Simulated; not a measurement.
# RbBiOs: a trial structure relaxed, part 3 of 3

The task: take a trial cell of RbBiOs to zero force and stress.

DFT PBE, scalar-relativistic, plane waves, PAW. The steps go on from the part before.

## (4) Spin check on a coarse mesh

input.yaml

```yaml
crystal:
  lattice:
    - [4.9256516662, 0.0, 0.0]
    - [0.0, 4.9256516662, 0.0]
    - [0.0, 0.0, 31.87927424]
  atoms:
    - { symbol: Rb, position: [0.0, 0.0, 0.3176148144] }
    - { symbol: Bi, position: [0.5, 0.5, 0.2502008186] }
    - { symbol: Os, position: [0.5, 0.5, 0.326934976], spin: 1.0 }
  periodic: [true, true, false]
basis:
  ecutwfc: 420
kpoints:
  mp_grid: { grid: [4, 4, 1] }
hamiltonian:
  xc: pbe
scf:
  occupations: { method: gaussian, width: 0.1 }
  lower_state_search: "off"
output:
  forces: true
  stress: true
  eigenvalues: true
  populations: true
magnetization:
  spin_polarized: true
```

Started as:

```bash
$ dft run input.yaml --threads 1 --pin off --max-ram 2048MiB --backend cpu --events-out ev --progress --plain --runs-dir out
```

Output, shortened:

```text
[...]
SCF converged after 38 iterations
Magnetization: 1.9588 μB (20.9794 up, 19.0206 down)
Absolute magnetization: 2.1760 μB (∫|ρ↑−ρ↓|, with the PAW one-centre terms)
Spin contamination: 0.0617 ħ² per cell (⟨S²⟩ above its minimum at these occupations)
Per-site moments (μB) at R_I (Å): [(0.02000791682113028, 1.4419399028487838), (-0.016133284544246687, 1.0090695645235945), (1.310824334436676, 1.0090695645235945)]
[...]
        0.080231       0.000000       0.000000
        0.000000       0.080231       0.000000
        0.000000       0.000000       0.000000
  P = ½ c Tr σ = 0.0802 N/m
--- Band table (eV; the first three rows and the last of 12) ---
[... band rows left out ...]
[...]
--- Löwdin populations: 3 sites ---
  site symbol       q [e]    m [muB]
     0     Rb      8.4456     0.0667
     1     Bi     15.0439     0.0004
     2     Os     16.3387     1.8892
  spilling = 0.004294 (of n_electrons = 40.000000)
```

Run time: 39 s. Hardware: 1 thread of Intel Xeon 6975P-C (Granite Rapids), shared host; peak memory 0.89 GiB.

Site by site:

```csv
atom,moment in the atom's sphere (μB),Löwdin electrons
Rb1,0.02,8.45
Bi2,-0.02,15.04
Os3,1.31,16.34
```

The Löwdin counts miss 0.17 of the 40 electrons, which the atomic orbitals do not span, so they are no charges.

The same cell is solved with trial moments on Os. The largest site moment that stays is 1.31 μB and the cell's total 1.96 μB. The workflow keeps spin only above 0.25 μB on a site, so spin is kept from here on.

## (5) Relaxation on the finer mesh

The end of the coarse run is the new start.

input.yaml

```yaml
crystal:
  lattice:
    - [4.9256516662, 0.0, 0.0]
    - [0.0, 4.9256516662, 0.0]
    - [0.0, 0.0, 31.87927424]
  atoms:
    - { symbol: Rb, position: [0.0, 0.0, 0.3176148144] }
    - { symbol: Bi, position: [0.5, 0.5, 0.2502008186] }
    - { symbol: Os, position: [0.5, 0.5, 0.326934976], spin: 1.44 }
  periodic: [true, true, false]
basis:
  ecutwfc: 420
kpoints:
  mp_grid: { grid: [10, 10, 1] }
hamiltonian:
  xc: pbe
scf:
  occupations: { method: gaussian, width: 0.1 }
output:
  forces: true
  stress: true
  eigenvalues: true
  populations: true
  write_density: true
  write_potential: true
  elf: true
  volumetric_format: npy
magnetization:
  spin_polarized: true
relax:
  adjacent_minimum: "off"
  f_tol: 0.01
  max_steps: 80
  cell: { stress_2d_tol: 0.02 }
```

Started as:

```bash
$ dft run input.yaml --threads 1 --pin off --max-ram 2048MiB --backend cpu --events-out ev --progress --plain --runs-dir out
```

Output, shortened:

```text
Warning: RAYON_NUM_THREADS=1 ignored (pool sized by the plan → 1); use --threads N
[...]
[... 5 set-up lines as earlier in the session ...]
[...]
Crystal: 3 atoms, lattice volume = 773.456 Å³
Basis set: ecut = 420 eV, 15119 PW (Γ), exchange–correlation on 72×72×432 points (8 copies of the dense FFT grid, shifted against one another)
[...]
WARN: The output density's exchange-correlation potential varies sharply where the density is thin. Do not read a vacuum level from v_tot or v_xc, or from such a field of the output density. On a cell that repeats whose density bears no net charge and no dipole along the vacuum's axis use [...]
  cell:  # Å, volume = 779.7462 Å³
    - [4.945638967668292, 7.750924486425813e-35, 1.021068584501955e-127]
    - [7.750924486425813e-35, 4.945638967668292, 0.0]
    - [6.6084505419967206e-127, 0.0, 31.87927424]
  atoms:
    - { symbol: Rb, position: [-3.5414013044368664e-34, -1.0295115178936058e-84, 0.31347716217367394] }
    - { symbol: Bi, position: [0.49999999999999994, 0.49999999999999994, 0.25154429656126087] }
    - { symbol: Os, position: [0.49999999999999994, 0.49999999999999994, 0.329729150265065] }
--- Löwdin populations: 3 sites ---
  site symbol       q [e]    m [muB]
     0     Rb      8.4355     0.0478
     1     Bi     15.1002    -0.0070
     2     Os     16.2992     2.0533
  spilling = 0.004128 (of n_electrons = 40.000000)
```

Wall time 9.9 min (1 thread of Intel Xeon 6975P-C (Granite Rapids), shared host); peak memory 1.3 GiB.

Relaxation path:

```csv
step,energy from step 1 (eV/cell),largest force component (eV/Å),area (Å²)
1,0.0000,0.7525,24.262
2,-0.0041,0.6778,24.264
3,-0.0217,0.1210,24.279
4,-0.0237,0.0358,24.305
5,-0.0240,0.0021,24.332
6,-0.0241,0.0027,24.375
7,-0.0241,0.0007,24.459
8,-0.0242,0.0007,24.459
```

Step 1 is the start. The plane-wave basis is chosen anew at step 8, where the geometry repeats and the energy can jump.

```csv
,before,after
a (Å),4.926,4.946
b (Å),4.926,4.946
γ (°),90.0,90.0
area (Å²/atom),8.09,8.15
thickness between outermost nuclei (Å),2.45,2.49
shortest distance (Å),2.446,2.492
layer group,p4mm (No. 55),p4mm (No. 55)
```

Per atom:

```csv
atom,moment in the atom's sphere (μB),Löwdin electrons
Rb1,0.02,8.44
Bi2,-0.02,15.10
Os3,1.46,16.30
```

The Löwdin counts miss 0.17 of the 40 electrons, which the atomic orbitals do not span, so they are no charges.

Density in a lattice plane of the grid's cell (edges 4.95 and 31.88 Å, at 0.500 of the third edge), which holds Bi and Os.

Ten even steps from '0' (0.00 e/Å³) to '9' (7.77 e/Å³):
```
000000
000000
000000
000000
000000
000000
000000
000000
000000
000000
000000
000000
000400
000100
002920
000000
000000
000000
000000
000000
```
Columns run along the first of these edges and rows up along the second, over one cell in 6 and 20 even steps from the bottom left corner. Atoms in the plane (fractional): Bi at (0.50, 0.25), Os at (0.50, 0.33).

ELF in the same plane.

Values, 12 rows by 6 columns:
```
0.00 0.00 0.00 0.00 0.00 0.00
0.00 0.00 0.00 0.00 0.00 0.00
0.00 0.00 0.00 0.00 0.00 0.00
0.00 0.00 0.00 0.00 0.00 0.00
0.00 0.00 0.00 0.00 0.00 0.00
0.00 0.00 0.00 0.00 0.00 0.00
0.01 0.01 0.01 0.01 0.01 0.01
0.09 0.56 0.63 0.41 0.63 0.56
0.12 0.49 0.43 0.22 0.43 0.49
0.00 0.02 0.06 0.09 0.06 0.02
0.00 0.00 0.00 0.00 0.00 0.00
0.00 0.00 0.00 0.00 0.00 0.00
```
Columns run along the first of these edges and rows up along the second, over one cell in 6 and 12 even steps from the bottom left corner. Atoms in the plane (fractional): Bi at (0.50, 0.25), Os at (0.50, 0.33).

Both are smooth fields of the valence electrons: close to the nuclei they are not physical.

Spin density (up less down) in a lattice plane of the grid's cell (edges 4.95 and 31.88 Å, at 0.500 of the third edge), which holds Bi and Os.

Ten even steps from '0' (-0.01 e/Å³) to '9' (0.13 e/Å³):
```
000000
000000
000000
000000
000000
000000
000000
000000
000000
000000
000000
000000
009990
002220
000000
000000
000000
000000
000000
000000
```
Columns run along the first of these edges and rows up along the second, over one cell in 6 and 20 even steps from the bottom left corner. Atoms in the plane (fractional): Bi at (0.50, 0.25), Os at (0.50, 0.33).

Outside the cores ELF peaks at 0.64 beside Bi, off the lines to its neighbours, 1.5 Å from Bi; 0.58 beside Os, off the lines to its neighbours, 1.5 Å from Os; 0.49 outside the outer layer, 1.5 Å from Bi.

## (6) Results

This closing draws on all 3 parts. Changes of volume or cell count from the first structure of part 1.

| quantity | value |
| --- | --- |
| symmetry at the end (tolerance 0.05 Å) | layer group p4mm (No. 55) |
| relaxed cell | a = 4.946 Å, b = 4.946 Å, γ = 90.0° |
| area | 8.15 Å²/atom |
| thickness between outermost nuclei | 2.49 Å |
| energy over the elements | +1.85 eV/atom |
| gap on the mesh | none (metal) |
| total moment | 2.09 μB/cell |

The layer group p4mm (No. 55) is kept, and the area per atom grows by 40.3 % from the first guess. The formation energy is positive, so the separate elements lie lower. No finished test with a distortion of lower symmetry is shown, so the end may be a saddle point. Spin-orbit coupling is left out for Bi, Os. Other magnetic orders were not searched.
